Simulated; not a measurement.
**SbH2+ (triplet): from Hartree-Fock to the top rungs at scale of all distances = 2.432, def2-SVP**

Aim: climb from Hartree-Fock through coupled cluster and multireference methods for SbH2+ (triplet) at one geometry and basis, and see what each rung misses.

Method: def2-SVP, core rule «outside noble gas», up to 9 orbitals frozen; program: unnamed code, Gaussian basis.

To be run: UHF; CCSD(T) on ROHF; CCSD(T) on UHF; BCCD(T) on ROHF; CISD; CCSDT(Q) on ROHF; CASSCF and MRCISD+Q, 4 electrons in 4 orbitals; CASSCF and NEVPT2, 4 electrons in 4 orbitals; CASSCF and MRCISD+Q, 6 electrons in 6 orbitals; CASSCF and NEVPT4(SD), 6 electrons in 6 orbitals; CASSCF and NEVPT2, 6 electrons in 6 orbitals; Full CI.

23 further runs of the same task are left out: 19 that didn't finish, 4 set aside as unsound or not needed.

## Step 1: What is computed

The geometry derives from a PBE0/def2-TZVP stationary point (not a proven minimum). All distances are scaled together. No spin-orbit coupling is included. Elements past krypton take def2 core potentials.

3 atoms, charge 1, spin multiplicity 3.

Atoms are counted from 1 here; the program's logs count them from 0.

No contacts short enough for the rule that draws bonds.

In the tables R marks a restricted open-shell determinant and U an unrestricted one; 'pair' is the active space of 4 electrons in 4 orbitals; 'valence' is the active space of 6 electrons in 6 orbitals; energies count from the table's Hartree-Fock row.

## Step 2: UHF

The input, in.yaml:

```yaml
crystal:
  periodic: [false, false, false]
  atoms:
    - {symbol: Sb, position_ang: [0.000000, -0.033168, 0.000000]}
    - {symbol: H, position_ang: [0.000000, 2.003338, -3.572129]}
    - {symbol: H, position_ang: [0.000000, 2.003338, 3.572129]}
basis:
  gaussian: {orbitals: def2-SVP}
total_charge: 1
magnetization: {spin_polarized: true, initial_magnetization: 2}
hamiltonian: {xc: hf}
output: {orbitals: {seedname: orbitals}}
```

The run is started by

```console
> dft run in.yaml --threads 1 --pin off --events-out ev --progress --plain --max-ram 2393MiB
```

The log of the run:

```text
Functional definition: HF
  name "HF"
  cite "Fock, Z. Phys. 61, 126 (1930) doi:10.1007/BF01340294"
  parent pbe
  exchange = exact_x
  correlation = 0
438 factors; integrals over basis functions are off by at most 2.5e-4 eV
mean field evaluation 1: about -6519.4801 eV, gradient 1.3e1 eV
mean field evaluation 2: about -6519.4842 eV, gradient 1.3e1 eV
mean field evaluation 4: about -6524.2633 eV, gradient 6.7e0 eV
mean field evaluation 8: about -6525.5604 eV, gradient 7.3e0 eV
mean field evaluation 16: about -6529.1109 eV, gradient 1.9e-5 eV
mean field evaluation 32: about -6529.1122 eV, gradient 1.7e-1 eV
mean field evaluation 64: about -6524.6689 eV, gradient 2.9e-1 eV
mean field evaluation 96: about -6528.6963 eV, gradient 6.0e0 eV
mean field evaluation 128: about -6529.5490 eV, gradient 1.8e-2 eV
mean field evaluation 160: about -6529.5458 eV, gradient 2.2e-2 eV
mean field evaluation 192: about -6529.5513 eV, gradient 1.7e-2 eV
mean field evaluation 224: about -6529.0875 eV, gradient 8.0e-1 eV
mean field evaluation 256: about -6524.7467 eV, gradient 8.6e0 eV
mean field evaluation 288: about -6529.1018 eV, gradient 2.7e-1 eV
mean field evaluation 320: about -6527.0769 eV, gradient 4.1e0 eV
mean field evaluation 352: about -6529.1052 eV, gradient 1.3e-3 eV
mean field evaluation 384: about -6522.9739 eV, gradient 8.4e-6 eV
mean field -6529.55682660 eV, -239.9567874849 hartree, gradient 4.2e-6 eV, S^2 3.005747; 8 other end points of the search recorded, 0 dependent functions left out
reference -6529.55682660 eV, -239.9567874849 hartree; 13, 11 occupied and 23, 25 virtual orbitals, 438 factors
Total energy: -6529.55682660 eV, -239.9567874849 hartree
```

It took 12 s on 1 thread of Intel Xeon at 2.50GHz, shared host.

From the report: ⟨S²⟩ of the determinant 3.006 (pure triplet: 2.00). The determinant is far from a pure spin state, so its energy mixes those of several spin states (harmless only where they are near-degenerate, as at dissociation).

## Step 3: CCSD(T) on ROHF

Changes to in.yaml since step 2:

```diff
@@ -9,4 +9,3 @@
 total_charge: 1
-magnetization: {spin_polarized: true, initial_magnetization: 2}
-hamiltonian: {xc: hf}
-output: {orbitals: {seedname: orbitals}}
+magnetization: {spin_polarized: false, initial_magnetization: 2}
+correlation: {method: ccsd_t, electrons: outside_noble_gas}
```

Launched as before.

The log of the run, shortened:

```text
Functional definition: HF
  name "HF"
  cite "Fock, Z. Phys. 61, 126 (1930) doi:10.1007/BF01340294"
  parent pbe
[...]
438 factors; integrals over basis functions are off by at most 2.5e-4 eV
[...]
mean field -6527.71240110 eV, -239.8890060981 hartree, gradient 4.0e-10 eV, S^2 2.000000; 14 other end points of the search recorded, 0 dependent functions left out
[...]
determinant -6527.71240110 eV, -239.8890060981 hartree, with singles and doubles -6529.66743162 eV, -239.9608521446 hartree
determinant -6527.70253510 eV, -239.8886435292 hartree, with singles and doubles -6529.66064504 eV, -239.9606027421 hartree
determinant -6527.68467001 eV, -239.8879869992 hartree, with singles and doubles -6529.65082692 eV, -239.9602419329 hartree
determinant -6525.53155589 eV, -239.8088615150 hartree, with singles and doubles -6529.82512913 eV, -239.9666474213 hartree
[...]
determinant -6524.89548762 eV, -239.7854864369 hartree, with singles and doubles -6529.75532626 eV, -239.9640822131 hartree
determinant -6524.89548762 eV, -239.7854864369 hartree, with singles and doubles -6530.86270805 eV, -240.0047777431 hartree
unrestricted determinant -6529.55682660 eV, -239.9567874849 hartree, S^2 3.0057
9 core orbitals not correlated: weight in the atoms' cores, before any rotation towards them, 1.000 or more for the frozen orbitals, at most 0.000 for the correlated occupied ones
reference -6525.51897686 eV, -239.8083992441 hartree; 4, 2 occupied and 23, 25 virtual orbitals, 438 factors
second order -3.20393275 eV of doubles, -0.06162396 eV of singles
cycle   1  -5.34223657 eV  change   -5.5e-6 eV  update   3.0e-6
[...]
cycle   6  -5.34222834 eV  change    1.7e-6 eV  update   2.0e-6
perturbative correction -0.06715885 eV, -0.0024680422 hartree
WARN: these amplitudes may be one of several solutions (largest doubles amplitude 0.11, level shift 7.56 eV)
Total energy: -6530.92836405 eV, -240.0071905566 hartree
```

It took 57 s on 1 thread of Intel Xeon at 2.50GHz, shared host.

From the report: correlation -5.4094 eV; T1 0.388; largest double amplitude 0.11. The report flags that the cluster equations may have other roots.

## Step 4: CCSD(T) on UHF

Changes to in.yaml since step 3:

```diff
@@ -9,3 +9,3 @@
 total_charge: 1
-magnetization: {spin_polarized: false, initial_magnetization: 2}
+magnetization: {spin_polarized: true, initial_magnetization: 2}
 correlation: {method: ccsd_t, electrons: outside_noble_gas}
```

Launched as before.

The log of the run, shortened:

```text
Functional definition: HF
  name "HF"
  cite "Fock, Z. Phys. 61, 126 (1930) doi:10.1007/BF01340294"
  parent pbe
[...]
438 factors; integrals over basis functions are off by at most 2.5e-4 eV
[...]
mean field -6529.55682660 eV, -239.9567874849 hartree, gradient 1.6e-8 eV, S^2 3.005748; 34 other end points of the search recorded, 0 dependent functions left out
determinant -6529.55682660 eV, -239.9567874849 hartree, with singles and doubles -6530.91222255 eV, -240.0065973675 hartree
determinant -6529.53988556 eV, -239.9561649132 hartree, with singles and doubles -6530.89445746 eV, -240.0059445125 hartree
determinant -6529.53864125 eV, -239.9561191856 hartree, with singles and doubles -6530.89362396 eV, -240.0059138820 hartree
determinant -6529.11294047 eV, -239.9404749706 hartree, with singles and doubles -6530.54496151 eV, -239.9931007731 hartree
[...]
determinant -6529.10327133 eV, -239.9401196361 hartree, with singles and doubles -6530.54503579 eV, -239.9931035028 hartree
determinant -6529.08706931 eV, -239.9395242228 hartree, with singles and doubles -6530.53187873 eV, -239.9926199897 hartree
determinant -6529.08696455 eV, -239.9395203731 hartree, with singles and doubles -6530.53305085 eV, -239.9926630646 hartree
determinant -6522.97393445 eV, -239.7148706607 hartree, with singles and doubles -6528.49375210 eV, -239.9177202177 hartree
9 core orbitals not correlated: weight in the atoms' cores, before any rotation towards them, 1.000 or more for the frozen orbitals, at most 0.000 for the correlated occupied ones
reference -6529.55682660 eV, -239.9567874849 hartree; 4, 2 occupied and 23, 25 virtual orbitals, 438 factors
second order -0.96928298 eV of doubles, -0.00000000 eV of singles
cycle   1  -1.35619214 eV  change    1.7e-7 eV  update   5.7e-6
perturbative correction -0.01425913 eV, -0.0005240132 hartree
Total energy: -6530.92727787 eV, -240.0071506401 hartree
```

Run time: 49 s. Hardware: 1 thread of Intel Xeon at 2.50GHz, shared host.

From the report: ⟨S²⟩ of the determinant 3.006 (pure triplet: 2.00); correlation -1.3705 eV; T1 0.007; largest double amplitude 0.09. The determinant is far from a pure spin state, so its energy mixes those of several spin states (harmless only where they are near-degenerate, as at dissociation).

## Step 5: BCCD(T) on ROHF

Changes to in.yaml since step 4:

```diff
@@ -9,3 +9,3 @@
 total_charge: 1
-magnetization: {spin_polarized: true, initial_magnetization: 2}
-correlation: {method: ccsd_t, electrons: outside_noble_gas}
+magnetization: {spin_polarized: false, initial_magnetization: 2}
+correlation: {method: bccd_t, electrons: outside_noble_gas}
```

The command is unchanged.

The log of the run, shortened:

```text
Functional definition: HF
  name "HF"
  cite "Fock, Z. Phys. 61, 126 (1930) doi:10.1007/BF01340294"
  parent pbe
[...]
438 factors; integrals over basis functions are off by at most 2.5e-4 eV
[...]
mean field -6527.71240110 eV, -239.8890060981 hartree, gradient 4.0e-10 eV, S^2 2.000000; 14 other end points of the search recorded, 0 dependent functions left out
[...]
determinant -6527.71240110 eV, -239.8890060981 hartree, with singles and doubles -6529.66743162 eV, -239.9608521446 hartree
determinant -6527.70253510 eV, -239.8886435292 hartree, with singles and doubles -6529.66064504 eV, -239.9606027421 hartree
determinant -6527.68467001 eV, -239.8879869992 hartree, with singles and doubles -6529.65082692 eV, -239.9602419329 hartree
determinant -6525.53155589 eV, -239.8088615150 hartree, with singles and doubles -6529.82512913 eV, -239.9666474213 hartree
[...]
determinant -6524.89548762 eV, -239.7854864369 hartree, with singles and doubles -6529.75532626 eV, -239.9640822131 hartree
determinant -6524.89548762 eV, -239.7854864369 hartree, with singles and doubles -6530.86270805 eV, -240.0047777431 hartree
unrestricted determinant -6529.55682660 eV, -239.9567874849 hartree, S^2 3.0057
9 core orbitals not correlated: weight in the atoms' cores, before any rotation towards them, 1.000 or more for the frozen orbitals, at most 0.000 for the correlated occupied ones
reference -6525.51897686 eV, -239.8083992441 hartree; 4, 2 occupied and 23, 25 virtual orbitals, 438 factors
second order -3.20393275 eV of doubles, -0.06162396 eV of singles
cycle   1  -5.61463453 eV  change   -2.7e-1 eV  update   6.5e-2
[...]
cycle  24  -5.35652079 eV  change    4.6e-6 eV  update   1.1e-6
perturbative correction -0.01502718 eV, -0.0005522388 hartree
WARN: these amplitudes may be one of several solutions (largest doubles amplitude 0.10, level shift 7.56 eV)
Total energy: -6530.89052484 eV, -240.0057999911 hartree
```

Wall time 32 s (1 thread of Intel Xeon at 2.50GHz, shared host).

From the report: correlation -5.3715 eV; largest double amplitude 0.10. The report flags that the cluster equations may have other roots.

## Step 6: CISD

Changes to in.yaml since step 5:

```diff
@@ -10,2 +10,2 @@
 magnetization: {spin_polarized: false, initial_magnetization: 2}
-correlation: {method: bccd_t, electrons: outside_noble_gas}
+correlation: {active_space: {ras: {orbitals: [2, 2, 23], electrons: 6, max_holes: 2, max_particles: 2}, fixed_orbitals: true}}
```

Launched as before.

The log of the run, shortened:

```text
Functional definition: HF
  name "HF"
  cite "Fock, Z. Phys. 61, 126 (1930) doi:10.1007/BF01340294"
  parent pbe
[...]
438 factors; integrals over basis functions are off by at most 2.5e-4 eV
[...]
mean field -6527.71240110 eV, -239.8890060981 hartree, gradient 4.0e-10 eV, S^2 2.000000; 15 other end points of the search recorded, 0 dependent functions left out
reference -6527.71240110 eV, -239.8890060981 hartree; 13, 11 occupied and 23, 25 virtual orbitals, 438 factors
state -6530.20792383 eV, -239.9807148668 hartree
Total energy: -6530.20792383 eV, -239.9807148668 hartree
```

Wall time 8 s (1 thread of Intel Xeon at 2.50GHz, shared host).

From the report: 5,460 determinants.

## Step 7: CCSDT(Q) on ROHF

Changes to in.yaml since step 6:

```diff
@@ -10,2 +10,2 @@
 magnetization: {spin_polarized: false, initial_magnetization: 2}
-correlation: {active_space: {ras: {orbitals: [2, 2, 23], electrons: 6, max_holes: 2, max_particles: 2}, fixed_orbitals: true}}
+correlation: {method: ccsdt_q, electrons: outside_noble_gas}
```

Launched as before.

The log of the run:

```text
Functional definition: HF
  name "HF"
  cite "Fock, Z. Phys. 61, 126 (1930) doi:10.1007/BF01340294"
  parent pbe
  exchange = exact_x
  correlation = 0
703 factors; integrals over basis functions are off by at most 5.9e-8 eV
mean field evaluation 1: about -6519.3131 eV, gradient 1.6e1 eV
mean field evaluation 2: about -6519.3169 eV, gradient 1.6e1 eV
mean field evaluation 4: about -6524.2727 eV, gradient 1.1e1 eV
mean field evaluation 8: about -6523.2643 eV, gradient 6.2e0 eV
mean field evaluation 16: about -6527.6847 eV, gradient 7.5e-7 eV
mean field evaluation 32: about -6527.7142 eV, gradient 4.5e-1 eV
mean field evaluation 64: about -6524.4554 eV, gradient 2.9e0 eV
mean field evaluation 96: about -6527.6847 eV, gradient 7.7e-7 eV
mean field evaluation 128: about -6527.7122 eV, gradient 2.7e-2 eV
mean field evaluation 160: about -6527.7126 eV, gradient 2.1e-2 eV
mean field evaluation 192: about -6521.7153 eV, gradient 8.6e0 eV
mean field evaluation 224: about -6522.1722 eV, gradient 2.1e0 eV
mean field evaluation 256: about -6527.5397 eV, gradient 1.9e0 eV
mean field evaluation 288: about -6524.8323 eV, gradient 9.7e0 eV
mean field evaluation 320: about -6527.6717 eV, gradient 7.5e-1 eV
mean field evaluation 352: about -6527.7124 eV, gradient 3.3e-4 eV
mean field evaluation 384: about -6522.4482 eV, gradient 9.7e-4 eV
mean field evaluation 416: about -6523.5646 eV, gradient 6.3e-4 eV
mean field evaluation 448: about -6522.2235 eV, gradient 3.7e-3 eV
mean field evaluation 480: about -6521.6791 eV, gradient 4.6e0 eV
mean field evaluation 512: about -6522.0872 eV, gradient 1.1e-2 eV
mean field evaluation 544: about -6522.0943 eV, gradient 1.7e-3 eV
mean field evaluation 576: about -6518.7697 eV, gradient 1.3e0 eV
mean field evaluation 608: about -6527.2444 eV, gradient 3.3e0 eV
mean field evaluation 640: about -6527.6847 eV, gradient 1.2e-3 eV
mean field -6527.71243447 eV, -239.8890073242 hartree, gradient 4.5e-10 eV, S^2 2.000000; 14 other end points of the search recorded, 0 dependent functions left out
[... 16 lines left out ...]
determinant -6527.71243447 eV, -239.8890073242 hartree, with singles and doubles -6529.66738041 eV, -239.9608502624 hartree
determinant -6527.70256028 eV, -239.8886444547 hartree, with singles and doubles -6529.66064327 eV, -239.9606026773 hartree
determinant -6527.68467999 eV, -239.8879873660 hartree, with singles and doubles -6529.65087026 eV, -239.9602435256 hartree
determinant -6525.53159148 eV, -239.8088628226 hartree, with singles and doubles -6529.82506171 eV, -239.9666449436 hartree
determinant -6525.51900165 eV, -239.8084001548 hartree, with singles and doubles -6529.76767555 eV, -239.9645360408 hartree
determinant -6523.97133598 eV, -239.7515244907 hartree, with singles and doubles -6529.21338866 eV, -239.9441663733 hartree
determinant -6527.71243447 eV, -239.8890073242 hartree, with singles and doubles -6529.67222906 eV, -239.9610284472 hartree
determinant -6527.70256028 eV, -239.8886444547 hartree, with singles and doubles -6529.66509568 eV, -239.9607663004 hartree
determinant -6527.68467999 eV, -239.8879873660 hartree, with singles and doubles -6529.65335607 eV, -239.9603348776 hartree
determinant -6525.53159148 eV, -239.8088628226 hartree, with singles and doubles -6529.78090737 eV, -239.9650223014 hartree
determinant -6527.71243447 eV, -239.8890073242 hartree, with singles and doubles -6529.69117736 eV, -239.9617247845 hartree
determinant -6527.70256028 eV, -239.8886444547 hartree, with singles and doubles -6529.68379187 eV, -239.9614533726 hartree
determinant -6527.68467999 eV, -239.8879873660 hartree, with singles and doubles -6529.67233495 eV, -239.9610323387 hartree
determinant -6525.53159148 eV, -239.8088628226 hartree, with singles and doubles -6530.51793538 eV, -239.9921075812 hartree
determinant -6525.51900165 eV, -239.8084001548 hartree, with singles and doubles -6530.86123811 eV, -240.0047237236 hartree
determinant -6524.89550934 eV, -239.7854872352 hartree, with singles and doubles -6529.75535254 eV, -239.9640831787 hartree
determinant -6524.89550934 eV, -239.7854872352 hartree, with singles and doubles -6530.86274051 eV, -240.0047789359 hartree
unrestricted determinant -6529.55686404 eV, -239.9567888609 hartree, S^2 3.0057
9 core orbitals not correlated: weight in the atoms' cores, before any rotation towards them, 1.000 or more for the frozen orbitals, at most 0.000 for the correlated occupied ones
[... 1 line left out ...]
second order -3.20393633 eV of doubles, -0.06162368 eV of singles
[... 299 lines left out ...]
the amplitudes didn't converge, or were refused; trying again from first-order amplitudes
[... 299 lines left out ...]
Error: not converged in 300 cycles: update norm 5.649e-3, energy change -3.296e-3 eV, smallest ratio of the change in the update to the step in singles and doubles: 2.3e-4
```

Run time: 2.1 min. Hardware: 1 thread of Intel Xeon at 2.50GHz, shared host.

The run did not converge; it gives no energy for the table.

## Step 8: CASSCF and MRCISD+Q, 4 electrons in 4 orbitals

Changes to in.yaml since step 7:

```diff
@@ -10,2 +10,2 @@
 magnetization: {spin_polarized: false, initial_magnetization: 2}
-correlation: {method: ccsdt_q, electrons: outside_noble_gas}
+correlation: {method: fic_mrcisd_q, electrons: outside_noble_gas, active_space: {window: {electrons: 4, orbitals: 4}}}
```

The command is unchanged.

The log of the run, shortened:

```text
Functional definition: HF
  name "HF"
  cite "Fock, Z. Phys. 61, 126 (1930) doi:10.1007/BF01340294"
  parent pbe
[...]
438 factors; integrals over basis functions are off by at most 2.5e-4 eV
[...]
mean field -6527.71240110 eV, -239.8890060981 hartree, gradient 3.8e-6 eV, S^2 2.000000; 15 other end points of the search recorded, 0 dependent functions left out
reference -6527.71240110 eV, -239.8890060981 hartree; 13, 11 occupied and 23, 25 virtual orbitals, 438 factors
state -6529.45927708 eV, -239.9532026062 hartree
contracted CI cycle   1: correlation 0.00000000 eV, 0.0000000000 hartree, residual 6.80e0 eV
contracted CI cycle   2: correlation -1.39190957 eV, -0.0511517334 hartree, residual 1.08e0 eV
contracted CI cycle   3: correlation -1.42820145 eV, -0.0524854352 hartree, residual 3.29e-1 eV
contracted CI cycle   4: correlation -1.43040492 eV, -0.0525664114 hartree, residual 7.72e-2 eV
contracted CI cycle   5: correlation -1.43047042 eV, -0.0525688183 hartree, residual 1.59e-2 eV
contracted CI cycle   6: correlation -1.43047544 eV, -0.0525690027 hartree, residual 5.43e-3 eV
contracted CI cycle   7: correlation -1.43047590 eV, -0.0525690196 hartree, residual 1.60e-3 eV
contracted CI cycle   8: correlation -1.43047603 eV, -0.0525690244 hartree, residual 1.20e-3 eV
state -6529.45927708 eV, -239.9532026062 hartree; corrected -6530.96101084 eV, -240.0083903039 hartree
Total energy: -6530.96101084 eV, -240.0083903039 hartree
```

It took 13 s on 1 thread of Intel Xeon at 2.50GHz, shared host.

From the report: 18 determinants; active occupations 1.09, 1.00, 1.00, 0.91.

## Step 9: CASSCF and NEVPT2, 4 electrons in 4 orbitals

Changes to in.yaml since step 8:

```diff
@@ -10,2 +10,2 @@
 magnetization: {spin_polarized: false, initial_magnetization: 2}
-correlation: {method: fic_mrcisd_q, electrons: outside_noble_gas, active_space: {window: {electrons: 4, orbitals: 4}}}
+correlation: {method: sc_nevpt2, electrons: outside_noble_gas, active_space: {window: {electrons: 4, orbitals: 4}}}
```

Launched as before.

The log of the run, shortened:

```text
Functional definition: HF
  name "HF"
  cite "Fock, Z. Phys. 61, 126 (1930) doi:10.1007/BF01340294"
  parent pbe
[...]
438 factors; integrals over basis functions are off by at most 2.5e-4 eV
[...]
mean field -6527.71240110 eV, -239.8890060981 hartree, gradient 3.8e-6 eV, S^2 2.000000; 15 other end points of the search recorded, 0 dependent functions left out
reference -6527.71240110 eV, -239.8890060981 hartree; 13, 11 occupied and 23, 25 virtual orbitals, 438 factors
state -6529.45927708 eV, -239.9532026062 hartree
state -6529.45927708 eV, -239.9532026062 hartree; corrected -6530.54019558 eV, -239.9929256284 hartree
Total energy: -6530.54019558 eV, -239.9929256284 hartree
```

Run time: 13 s. Hardware: 1 thread of Intel Xeon at 2.50GHz, shared host.

From the report: 18 determinants; active occupations 1.09, 1.00, 1.00, 0.91.

[end of part 1 of 2]
